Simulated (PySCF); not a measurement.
# C₅H₁₂Si: NMR shifts in gas and solvents, part 1 of 2

Aim: compute the NMR shifts of C₅H₁₂Si (`C=C[Si](C)(C)C`), and see what a dielectric continuum does where one was used.

Computed with PySCF 2.14.0, with density-fitted response routines of our own, on a single molecule, in the gas phase or a continuum. Atoms are numbered from 0 throughout.

**The experiment to reproduce.**

From Pretsch, Buehlmann, Badertscher, Structure Determination of Organic Compounds, 4th ed. (2009), for a solution: 1H shift of H8 against TMS 6.11 ppm; 1H shift of H6 against TMS 5.88 ppm; 1H shift of H7 against TMS 5.63 ppm.

The results are compared with them further down.

**1. The molecule as given**

18 atoms, charge 0, multiplicity 1; geometry from: GFN2-xTB. The atoms were then displaced at random by about 0.01 Å, so the start is not that level's minimum.

Bonds of the start (Å): C0–C1 1.32, C1–Si2 1.91, Si2–C3 1.88, Si2–C4 1.90, Si2–C5 1.91, C0–H6 1.08, C0–H7 1.09, C1–H8 1.11, C3–H9 1.12, C3–H10 1.08, C3–H11 1.09, C4–H12 1.10, C4–H13 1.10, C4–H14 1.08, C5–H15 1.10, C5–H16 1.08, C5–H17 1.08.

**2. Relaxing the molecule at PBE0-D3(BJ)/def2-TZVP**

The job: settings as JSON, then the geometry in Å.

```
{"job": {"xc": "PBE0", "basis": "def2-TZVP", "d3": "d3bj", "grid": 2, "shake": 0.01, "kind": "geom"}, "charge": 0, "multiplicity": 1}
C      2.179350     0.913980    -1.091720
C      1.557980     0.584560     0.030880
Si    -0.214520    -0.104790     0.170330
C     -1.311820     1.286930     0.808960
C     -0.824840    -0.731110    -1.521140
C     -0.182280    -1.531950     1.435860
H      3.169610     1.341380    -1.127550
H      1.683100     0.841050    -2.054460
H      2.113980     0.724080     0.976540
H     -2.371340     0.933590     0.922680
H     -1.359850     2.128380     0.141260
H     -1.020510     1.648610     1.791670
H     -0.929380     0.099110    -2.234870
H     -1.821960    -1.174160    -1.415460
H     -0.158920    -1.481400    -1.930580
H      0.219070    -1.199620     2.403030
H     -1.178120    -1.907230     1.610820
H      0.422920    -2.359440     1.098020
```

Started as:

```
$ OMP_NUM_THREADS=2 python probes_run.py task.json out
```

The driver reads the jobs from task.json and runs them one after another.

Log:

```text
step   0  E = -486.98368512  max force = 0.022280
step   1  E = -486.98687075  max force = 0.004588
step   2  E = -486.98709916  max force = 0.001099
step   3  E = -486.98722318  max force = 0.001292
step   4  E = -486.98726145  max force = 0.001649
step   5  E = -486.98729485  max force = 0.000586
step   6  E = -486.98732142  max force = 0.000766
step   7  E = -486.98734541  max force = 0.001143
step   8  E = -486.98736868  max force = 0.000781
step   9  E = -486.98737946  max force = 0.000207
optimisation converged
```

Run time: 8.1 min. Hardware: 2 threads of Intel Xeon at 2.50GHz, shared host; peak memory 1.6 GiB.

The steps of the relaxation:

```tsv
step	energy from step 0 (eV)	largest force component (eV/Å)
0	0.0000	1.1457
1	-0.0867	0.2359
2	-0.0929	0.0565
3	-0.0963	0.0664
4	-0.0973	0.0848
5	-0.0982	0.0301
6	-0.0989	0.0394
7	-0.0996	0.0588
8	-0.1002	0.0402
9	-0.1005	0.0106
```

Close pairs (by a distance rule), those that changed most:

```tsv
bond	before (Å)	after (Å)	change (Å)
C1–Si2	1.907	1.869	-0.038
Si2–C5	1.908	1.875	-0.033
Si2–C4	1.904	1.873	-0.031
C3–H9	1.123	1.093	-0.029
C3–H10	1.075	1.093	+0.017
C5–H16	1.078	1.093	+0.015
C1–H8	1.106	1.091	-0.015
C5–H17	1.079	1.093	+0.013
```

The final coordinates are the input of the step that follows.

```tsv
at the end point	value
point group (found at 0.08 Å tolerance)	Cs
rotational constants (GHz, main isotopes)	3.118, 1.971, 1.945
dipole moment (D)	0.14
```

**3. NMR shieldings: PBE0/pcSseg-2**

The job: settings as JSON, then the geometry in Å.

```
{"job": {"kind": "nmr", "xc": "PBE0", "basis": "pcSseg-2"}, "charge": 0, "multiplicity": 1}
C      2.171990     0.942359    -0.978622
C      1.442038     0.775771     0.121012
Si    -0.219469    -0.078516     0.177486
C     -1.499183     1.127544     0.828358
C     -0.688559    -0.652394    -1.542373
C     -0.111501    -1.548041     1.337097
H      3.133813     1.448373    -0.969474
H      1.839024     0.577185    -1.946501
H      1.846411     1.173880     1.053007
H     -2.483057     0.655529     0.897121
H     -1.586141     1.998264     0.173868
H     -1.230067     1.485062     1.825805
H     -0.778013     0.188004    -2.235082
H     -1.651746    -1.169366    -1.520645
H      0.051525    -1.348510    -1.945070
H      0.197027    -1.237090     2.338758
H     -1.079723    -2.048207     1.426797
H      0.615151    -2.280040     0.976107
```

Level: GIAO PBE0/pcSseg-2 NMR shielding, non-relativistic, gas phase.

Log:

```text
coarse grid: 14496 points
cycle   1  E = -486.8857192476  dE =  2.397e-01  |g| = 5.978e-01  |ddm| = 2.775e+00
cycle   2  E = -486.8664825624  dE =  1.924e-02  |g| = 6.481e-01  |ddm| = 8.516e-01
cycle   3  E = -486.9758851249  dE = -1.094e-01  |g| = 5.797e-02  |ddm| = 4.787e-01
cycle   4  E = -486.9764111353  dE = -5.260e-04  |g| = 3.878e-02  |ddm| = 6.491e-02
cycle   5  E = -486.9767919280  dE = -3.808e-04  |g| = 5.603e-03  |ddm| = 2.557e-02
cycle   6  E = -486.9767994320  dE = -7.504e-06  |g| = 7.573e-04  |ddm| = 5.426e-03
final grid: 132432 points
cycle   7  E = -486.9826838879  dE = -1.177e-04  |g| = 8.619e-03  |ddm| = 4.539e-02
cycle   8  E = -486.9826806920  dE =  3.196e-06  |g| = 9.355e-03  |ddm| = 1.145e-02
cycle   9  E = -486.9827026476  dE = -2.196e-05  |g| = 3.348e-04  |ddm| = 5.971e-03
cycle  10  E = -486.9827026591  dE = -1.147e-08  |g| = 2.267e-04  |ddm| = 4.686e-04
cycle  11  E = -486.9827026716  dE = -1.248e-08  |g| = 7.179e-05  |ddm| = 2.186e-04
cycle  12  E = -486.9827026726  dE = -1.026e-09  |g| = 2.857e-05  |ddm| = 6.151e-05
cycle  13  E = -486.9827026728  dE = -2.110e-10  |g| = 2.990e-06  |ddm| = 2.081e-05
converged SCF energy = -486.9827026728

GIAO shielding tensors (ppm)
atom      isotropic    diamagn.    paramagn.     s11        s22        s33       span
  0 C       42.878     251.331    -208.453    -84.727     47.788    165.573    250.300
  1 C       31.905     257.941    -226.036    -96.603     20.251    172.068    268.671
  2 Si     348.682     880.520    -531.838    338.822    342.070    365.153     26.332
  3 C      186.482     247.099     -60.617    183.215    185.359    190.873      7.658
  4 C      190.075     247.982     -57.907    185.471    191.578    193.178      7.707
  5 C      186.466     247.094     -60.628    183.271    185.274    190.852      7.581
  6 H       25.141      29.334      -4.193     22.240     24.268     28.915      6.675
  7 H       25.434      32.977      -7.543     21.793     24.032     30.478      8.685
  8 H       24.833      32.165      -7.332     21.391     25.065     28.043      6.652
  9 H       31.523      31.286       0.236     27.669     29.051     37.848     10.179
 10 H       31.547      31.431       0.116     27.468     29.133     38.039     10.571
 11 H       31.409      31.377       0.032     27.367     28.836     38.023     10.656
 12 H       31.365      32.189      -0.823     27.730     28.316     38.049     10.320
 13 H       31.513      31.250       0.263     27.574     29.192     37.773     10.200
 14 H       31.345      32.245      -0.900     27.694     28.348     37.994     10.299
 15 H       31.409      31.376       0.033     27.362     28.824     38.042     10.679
 16 H       31.527      31.292       0.234     27.686     29.046     37.848     10.162
 17 H       31.544      31.435       0.109     27.450     29.159     38.024     10.574
```

Wall time 2.3 min (2 threads of Intel Xeon at 2.50GHz, shared host); peak memory 2.7 GiB.

The references, computed at this level on geometries of the same kind, shield at (ppm): 1H TMS 31.52, 13C TMS 186.0, 29Si TMS 342.2. Their shielding less the atom's gives the shift. The references are single molecules in the gas phase. Atoms listed in one row are averaged.

```tsv
atoms	environment	σ (ppm)	δ (ppm)	measured
C1	alkene CH	31.9	154.1	–
C0	terminal =CH2 carbon	42.9	143.2	–
C3, C4, C5	methyl carbon bonded to Si	187.7	-1.6	–
H8	hydrogen on an alkene CH	24.83	6.69	6.11
H6	hydrogen on a terminal =CH2 carbon	25.14	6.38	5.88
H7	hydrogen on a terminal =CH2 carbon	25.43	6.09	5.63
H9, H10, H11, H12, H13 and 4 more	hydrogen on a methyl carbon bonded to Si	31.46	0.06	–
Si2	silicon bonded to 4 C	348.7	-6.5	–
```

Measured data from: solution, not stated per compound (mostly CDCl3 or CCl4); Pretsch, Buehlmann, Badertscher, Structure Determination of Organic Compounds, 4th ed. (2009), against TMS.

The run also stored atomic charges by several schemes (e):

```tsv
atoms	Mulliken	IAO	Hirshfeld	ESP fit
C0	-0.08	-0.29	-0.09	-0.36
C1	-0.26	-0.44	-0.15	-0.42
Si2	0.60	1.13	0.40	1.11
C3, C4, C5	-0.28	-0.75	-0.23	-0.79
```

Mayer bond orders: C0–C1 1.87, C1–Si2 0.94, Si2–C3 0.95, Si2–C4 0.99, Si2–C5 0.95.

**4. Nuclear shieldings: KT3/pcSseg-2**

The job, as its differences from that of step 3:

```diff
@@ -1,2 +1,2 @@
-{"job": {"kind": "nmr", "xc": "PBE0", "basis": "pcSseg-2"}, "charge": 0, "multiplicity": 1}
+{"job": {"kind": "nmr", "xc": "KT3", "basis": "pcSseg-2", "pop": false}, "charge": 0, "multiplicity": 1}
 C      2.171990     0.942359    -0.978622
```

With the program's defaults for keys left out, this is: GIAO KT3/pcSseg-2 NMR shielding, non-relativistic, gas phase.

Log:

```text
coarse grid: 14496 points
cycle   1  E = -492.7227693443  dE =  1.508e-01  |g| = 7.758e-01  |ddm| = 2.788e+00
cycle   2  E = -492.5219203957  dE =  2.008e-01  |g| = 1.120e+00  |ddm| = 1.574e+00
cycle   3  E = -492.8849980563  dE = -3.631e-01  |g| = 1.315e-01  |ddm| = 1.121e+00
cycle   4  E = -492.8883699740  dE = -3.372e-03  |g| = 8.234e-02  |ddm| = 1.572e-01
cycle   5  E = -492.8901581589  dE = -1.788e-03  |g| = 1.669e-02  |ddm| = 5.796e-02
cycle   6  E = -492.8902354879  dE = -7.733e-05  |g| = 3.818e-03  |ddm| = 1.969e-02
cycle   7  E = -492.8902380725  dE = -2.585e-06  |g| = 8.720e-04  |ddm| = 3.430e-03
final grid: 132432 points
cycle   8  E = -492.9103436038  dE = -4.009e-04  |g| = 1.117e-02  |ddm| = 1.286e-01
cycle   9  E = -492.9103453899  dE = -1.786e-06  |g| = 6.486e-03  |ddm| = 7.403e-03
cycle  10  E = -492.9103488178  dE = -3.428e-06  |g| = 2.260e-03  |ddm| = 5.855e-03
cycle  11  E = -492.9103500760  dE = -1.258e-06  |g| = 9.563e-04  |ddm| = 2.429e-03
cycle  12  E = -492.9103503143  dE = -2.383e-07  |g| = 2.390e-04  |ddm| = 7.389e-04
cycle  13  E = -492.9103503294  dE = -1.508e-08  |g| = 5.346e-05  |ddm| = 1.976e-04
cycle  14  E = -492.9103503302  dE = -7.797e-10  |g| = 7.723e-06  |ddm| = 4.715e-05
converged SCF energy = -492.9103503302

GIAO shielding tensors (ppm)
atom      isotropic    diamagn.    paramagn.     s11        s22        s33       span
  0 C       52.774     252.298    -199.524    -60.249     57.450    161.120    221.369
  1 C       42.048     257.514    -215.466    -73.118     32.967    166.294    239.412
  2 Si     366.867     883.391    -516.523    356.760    362.097    381.746     24.986
  3 C      183.492     245.907     -62.414    179.900    182.194    188.384      8.484
  4 C      187.215     246.579     -59.364    182.400    189.010    190.235      7.835
  5 C      183.480     245.911     -62.431    179.959    182.114    188.368      8.409
  6 H       25.456      28.683      -3.228     22.665     24.526     29.176      6.511
  7 H       25.803      33.789      -7.985     22.681     24.335     30.393      7.712
  8 H       25.212      31.722      -6.510     22.290     25.381     27.964      5.674
  9 H       31.616      31.149       0.467     27.921     29.249     37.678      9.757
 10 H       31.643      31.437       0.207     27.753     29.333     37.844     10.091
 11 H       31.514      31.235       0.279     27.661     29.072     37.808     10.147
 12 H       31.473      32.265      -0.792     27.967     28.586     37.865      9.898
 13 H       31.659      31.200       0.459     27.940     29.430     37.606      9.666
 14 H       31.453      32.323      -0.871     27.925     28.624     37.809      9.884
 15 H       31.514      31.237       0.277     27.657     29.060     37.825     10.168
 16 H       31.620      31.153       0.467     27.937     29.243     37.680      9.743
 17 H       31.642      31.444       0.198     27.736     29.359     37.830     10.094
```

It took 2.4 min on 2 threads of Intel Xeon at 2.50GHz, shared host; peak memory 2 GiB.

This run: δ C1 141.2, C0 130.5, C3 -1.5, Si2 -7.5, H8 6.42, H6 6.17 ppm (means over like atoms).

**5. NMR shieldings: wB97X-D/pcSseg-2**

The job, as its differences from that of step 4:

```diff
@@ -1,2 +1,2 @@
-{"job": {"kind": "nmr", "xc": "KT3", "basis": "pcSseg-2", "pop": false}, "charge": 0, "multiplicity": 1}
+{"job": {"kind": "nmr", "xc": "wB97X-D", "basis": "pcSseg-2", "pop": false}, "charge": 0, "multiplicity": 1}
 C      2.171990     0.942359    -0.978622
```

Method: GIAO wB97X-D/pcSseg-2 NMR shielding, non-relativistic, gas phase.

Log:

```text
coarse grid: 14496 points
cycle   1  E = -487.2328662380  dE =  3.931e-01  |g| = 4.221e-01  |ddm| = 2.764e+00
cycle   2  E = -487.2579609397  dE = -2.509e-02  |g| = 2.949e-01  |ddm| = 4.740e-01
cycle   3  E = -487.2785421543  dE = -2.058e-02  |g| = 2.972e-02  |ddm| = 1.849e-01
cycle   4  E = -487.2787308945  dE = -1.887e-04  |g| = 2.232e-02  |ddm| = 4.901e-02
cycle   5  E = -487.2788518057  dE = -1.209e-04  |g| = 1.805e-03  |ddm| = 1.581e-02
cycle   6  E = -487.2788534223  dE = -1.617e-06  |g| = 9.179e-04  |ddm| = 4.272e-03
final grid: 132432 points
cycle   7  E = -487.2910629568  dE = -2.902e-04  |g| = 7.291e-03  |ddm| = 5.678e-02
cycle   8  E = -487.2910695295  dE = -6.573e-06  |g| = 5.290e-03  |ddm| = 9.721e-03
cycle   9  E = -487.2910757664  dE = -6.237e-06  |g| = 3.721e-04  |ddm| = 2.962e-03
cycle  10  E = -487.2910758195  dE = -5.318e-08  |g| = 1.551e-04  |ddm| = 7.657e-04
cycle  11  E = -487.2910758257  dE = -6.195e-09  |g| = 4.684e-05  |ddm| = 1.780e-04
cycle  12  E = -487.2910758265  dE = -7.939e-10  |g| = 1.978e-05  |ddm| = 8.637e-05
converged SCF energy = -487.2910758265

GIAO shielding tensors (ppm)
atom      isotropic    diamagn.    paramagn.     s11        s22        s33       span
  0 C       41.909     251.415    -209.506    -89.037     48.806    165.958    254.995
  1 C       31.584     259.189    -227.605    -99.133     20.442    173.442    272.575
  2 Si     347.622     880.082    -532.460    337.581    340.441    364.845     27.265
  3 C      186.659     247.131     -60.472    183.563    185.808    190.605      7.042
  4 C      190.090     248.252     -58.162    185.866    191.321    193.084      7.218
  5 C      186.643     247.106     -60.463    183.627    185.723    190.580      6.953
  6 H       25.275      29.430      -4.156     22.325     24.427     29.072      6.748
  7 H       25.539      32.989      -7.450     21.849     24.170     30.598      8.749
  8 H       24.998      32.407      -7.409     21.608     25.216     28.172      6.564
  9 H       31.642      31.434       0.209     27.812     29.175     37.940     10.128
 10 H       31.664      31.583       0.081     27.606     29.261     38.126     10.520
 11 H       31.520      31.523      -0.003     27.499     28.953     38.108     10.609
 12 H       31.474      32.408      -0.934     27.873     28.443     38.107     10.234
 13 H       31.608      31.439       0.169     27.661     29.288     37.874     10.212
 14 H       31.453      32.473      -1.020     27.836     28.471     38.052     10.216
 15 H       31.520      31.520       0.001     27.493     28.941     38.127     10.634
 16 H       31.646      31.440       0.206     27.829     29.170     37.940     10.111
 17 H       31.660      31.587       0.074     27.586     29.285     38.110     10.524
```

Wall time 2.6 min (2 threads of Intel Xeon at 2.50GHz, shared host); peak memory 2.7 GiB.

This run: δ C1 154.7, C0 144.4, C3 -1.5, Si2 -6.2, H8 6.64, H6 6.36 ppm (means over like atoms).

(Continued in part 2 of 2.)
